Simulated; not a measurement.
Molecular dynamics of NaLa6Ga3S14

Input:

```yaml
accuracy: low
crystal:
  lattice:
    - [10.34288, 0.0, 0.0]
    - [-5.17144, 8.957197, 0.0]
    - [0.0, 0.0, 6.212291]
  atoms:
    - { symbol: Na, position: [0.00021795, 0.00749101, 0.75425972] }
    - { symbol: La, position: [0.62091558, 0.77392014, 0.48840548] }
    - { symbol: La, position: [0.13573918, 0.38304138, 0.50206876] }
    - { symbol: La, position: [0.22195633, 0.857247, 0.4884096] }
    - { symbol: La, position: [0.35737887, 0.2229163, -0.00754729] }
    - { symbol: La, position: [0.84671483, 0.60373159, 0.00623918] }
    - { symbol: La, position: [0.75480882, 0.13844486, 0.01074495] }
    - { symbol: Ga, position: [0.65954907, 0.34668043, 0.5900497] }
    - { symbol: Ga, position: [0.3258758, 0.66415764, 0.08065614] }
    - { symbol: Ga, position: [-0.00142464, 0.00750652, 0.22552919] }
    - { symbol: S, position: [0.8824055, 0.4185303, 0.7374477] }
    - { symbol: S, position: [0.5193316, 0.11587272, 0.73842916] }
    - { symbol: S, position: [0.5688702, 0.47882464, 0.75503303] }
    - { symbol: S, position: [0.10051155, 0.5781651, 0.24628864] }
    - { symbol: S, position: [0.46513721, 0.90210575, 0.21514252] }
    - { symbol: S, position: [0.41060788, 0.52054542, 0.24725181] }
    - { symbol: S, position: [0.85344405, 0.08008795, 0.45133544] }
    - { symbol: S, position: [0.21142757, 0.13714007, 0.43701699] }
    - { symbol: S, position: [0.9128501, 0.76076502, 0.38749438] }
    - { symbol: S, position: [0.1419931, 0.90607471, 0.95149023] }
    - { symbol: S, position: [0.76701207, 0.85262468, 0.97502956] }
    - { symbol: S, position: [0.10002814, 0.26610244, 0.98202497] }
    - { symbol: S, position: [0.33510899, 0.68144336, 0.71889914] }
    - { symbol: S, position: [0.6393884, 0.3012892, 0.2365375] }
basis:
  ecutwfc: 420.0
kpoints:
  mp_grid: { grid: [1, 1, 2] }
hamiltonian:
  xc: pbe
scf:
  occupations: { method: fermi_dirac, width: 0.05 }
  lower_state_search: "off"
md:
  timestep: 2
  n_steps: 120
  ensemble: nvt_langevin
  temperature: 650.0
  initial_velocities: maxwell_boltzmann
  seed: 431751
  friction: 0.01
```

Run as:

```bash
$ dft run input.yaml --threads 1 --pin off --max-ram 3072MiB --backend cpu --events-out ev --progress --plain --runs-dir out
```

It goes on from the last frame of an earlier run, with new velocities.

Output, in part (step lines):

```
md step     0: t =     0.00 fs  T =   622.9 K  F+E_penalty+E_count = -63003.85131054 eV  E_kin = 1.932437 eV  (9 SCF iters)
md step     1: t =     2.00 fs  T =   686.5 K  F+E_penalty+E_count = -63003.87526989 eV  E_kin = 2.129676 eV  (7 SCF iters)
md step     2: t =     4.00 fs  T =   684.2 K  F+E_penalty+E_count = -63003.87831576 eV  E_kin = 2.122403 eV  (7 SCF iters)
md step     3: t =     6.00 fs  T =   684.9 K  F+E_penalty+E_count = -63003.86539420 eV  E_kin = 2.124725 eV  (7 SCF iters)
md step     4: t =     8.00 fs  T =   674.3 K  F+E_penalty+E_count = -63003.83872762 eV  E_kin = 2.091779 eV  (7 SCF iters)
md step     5: t =    10.00 fs  T =   677.2 K  F+E_penalty+E_count = -63003.80024833 eV  E_kin = 2.100841 eV  (6 SCF iters)
md step     6: t =    12.00 fs  T =   639.0 K  F+E_penalty+E_count = -63003.75796424 eV  E_kin = 1.982223 eV  (6 SCF iters)
md step     7: t =    14.00 fs  T =   683.7 K  F+E_penalty+E_count = -63003.71788678 eV  E_kin = 2.120953 eV  (5 SCF iters)
[... lines left out ...]
md step   120: t =   240.00 fs  T =   901.3 K  F+E_penalty+E_count = -63003.14214282 eV  E_kin = 2.796065 eV  (7 SCF iters)
```

The steps, from the saved trajectory:

```json
{"time (fs)": "0.0", "T (K)": "623", "potential energy less start (eV)": "0.000"}
{"time (fs)": "8.0", "T (K)": "674", "potential energy less start (eV)": "0.013"}
{"time (fs)": "16.0", "T (K)": "666", "potential energy less start (eV)": "0.173"}
{"time (fs)": "24.0", "T (K)": "506", "potential energy less start (eV)": "0.302"}
{"time (fs)": "32.0", "T (K)": "482", "potential energy less start (eV)": "0.402"}
{"time (fs)": "40.0", "T (K)": "433", "potential energy less start (eV)": "0.460"}
{"time (fs)": "48.0", "T (K)": "484", "potential energy less start (eV)": "0.483"}
{"time (fs)": "56.0", "T (K)": "564", "potential energy less start (eV)": "0.428"}
{"time (fs)": "64.0", "T (K)": "546", "potential energy less start (eV)": "0.393"}
{"time (fs)": "72.0", "T (K)": "578", "potential energy less start (eV)": "0.462"}
{"time (fs)": "80.0", "T (K)": "540", "potential energy less start (eV)": "0.624"}
{"time (fs)": "88.0", "T (K)": "551", "potential energy less start (eV)": "0.709"}
{"time (fs)": "96.0", "T (K)": "667", "potential energy less start (eV)": "0.745"}
{"time (fs)": "104.0", "T (K)": "631", "potential energy less start (eV)": "0.789"}
{"time (fs)": "112.0", "T (K)": "650", "potential energy less start (eV)": "0.851"}
{"time (fs)": "120.0", "T (K)": "745", "potential energy less start (eV)": "0.874"}
{"time (fs)": "128.0", "T (K)": "736", "potential energy less start (eV)": "0.862"}
{"time (fs)": "136.0", "T (K)": "613", "potential energy less start (eV)": "0.876"}
{"time (fs)": "144.0", "T (K)": "612", "potential energy less start (eV)": "0.950"}
{"time (fs)": "152.0", "T (K)": "537", "potential energy less start (eV)": "1.061"}
{"time (fs)": "160.0", "T (K)": "589", "potential energy less start (eV)": "1.096"}
{"time (fs)": "168.0", "T (K)": "598", "potential energy less start (eV)": "1.096"}
{"time (fs)": "176.0", "T (K)": "754", "potential energy less start (eV)": "1.040"}
{"time (fs)": "184.0", "T (K)": "714", "potential energy less start (eV)": "1.029"}
{"time (fs)": "192.0", "T (K)": "674", "potential energy less start (eV)": "1.070"}
{"time (fs)": "200.0", "T (K)": "737", "potential energy less start (eV)": "1.079"}
{"time (fs)": "208.0", "T (K)": "716", "potential energy less start (eV)": "1.115"}
{"time (fs)": "216.0", "T (K)": "768", "potential energy less start (eV)": "1.121"}
{"time (fs)": "224.0", "T (K)": "815", "potential energy less start (eV)": "1.039"}
{"time (fs)": "232.0", "T (K)": "933", "potential energy less start (eV)": "0.837"}
{"time (fs)": "240.0", "T (K)": "901", "potential energy less start (eV)": "0.709"}
```

The run went to its last step. A run of 0.24 ps of so small a system gives no equilibrium averages. Limits of this set-up: coarse k mesh, low accuracy level.

Mean squared displacements from the first frame to the last, about the centre of mass: Na 0.02 Å², La 0.07 Å², Ga 0.06 Å², S 0.06 Å².

Last frame:

```xyz
24
Lattice="10.3429 0.0000 0.0000 -5.1714 8.9572 0.0000 0.0000 0.0000 6.2123" Properties=species:S:1:pos:R:3
Na -0.205 0.177 4.704
La 2.475 6.760 2.994
La -0.675 3.541 3.295
La -2.073 7.815 2.922
La 2.408 2.266 0.117
La 5.769 5.734 -0.067
La 6.928 1.026 -0.023
Ga 5.008 2.895 3.458
Ga -0.056 6.090 0.452
Ga -0.213 -0.043 1.519
S 6.848 3.586 4.620
S 4.474 0.939 4.499
S 3.485 4.264 4.695
S -1.912 5.297 1.348
S 0.160 8.172 1.455
S 1.710 4.657 1.583
S 7.942 0.924 2.592
S 1.333 1.187 2.713
S 5.317 6.811 2.750
S -3.320 8.276 5.853
S 3.451 7.691 6.222
S -0.729 2.358 5.998
S -0.050 6.174 4.448
S 4.955 2.901 1.303
```

The run took 23 min on 1 thread of AMD EPYC 7R43 64-Core Processor (Zen 3), on a shared host, peak memory 1.1 GiB.
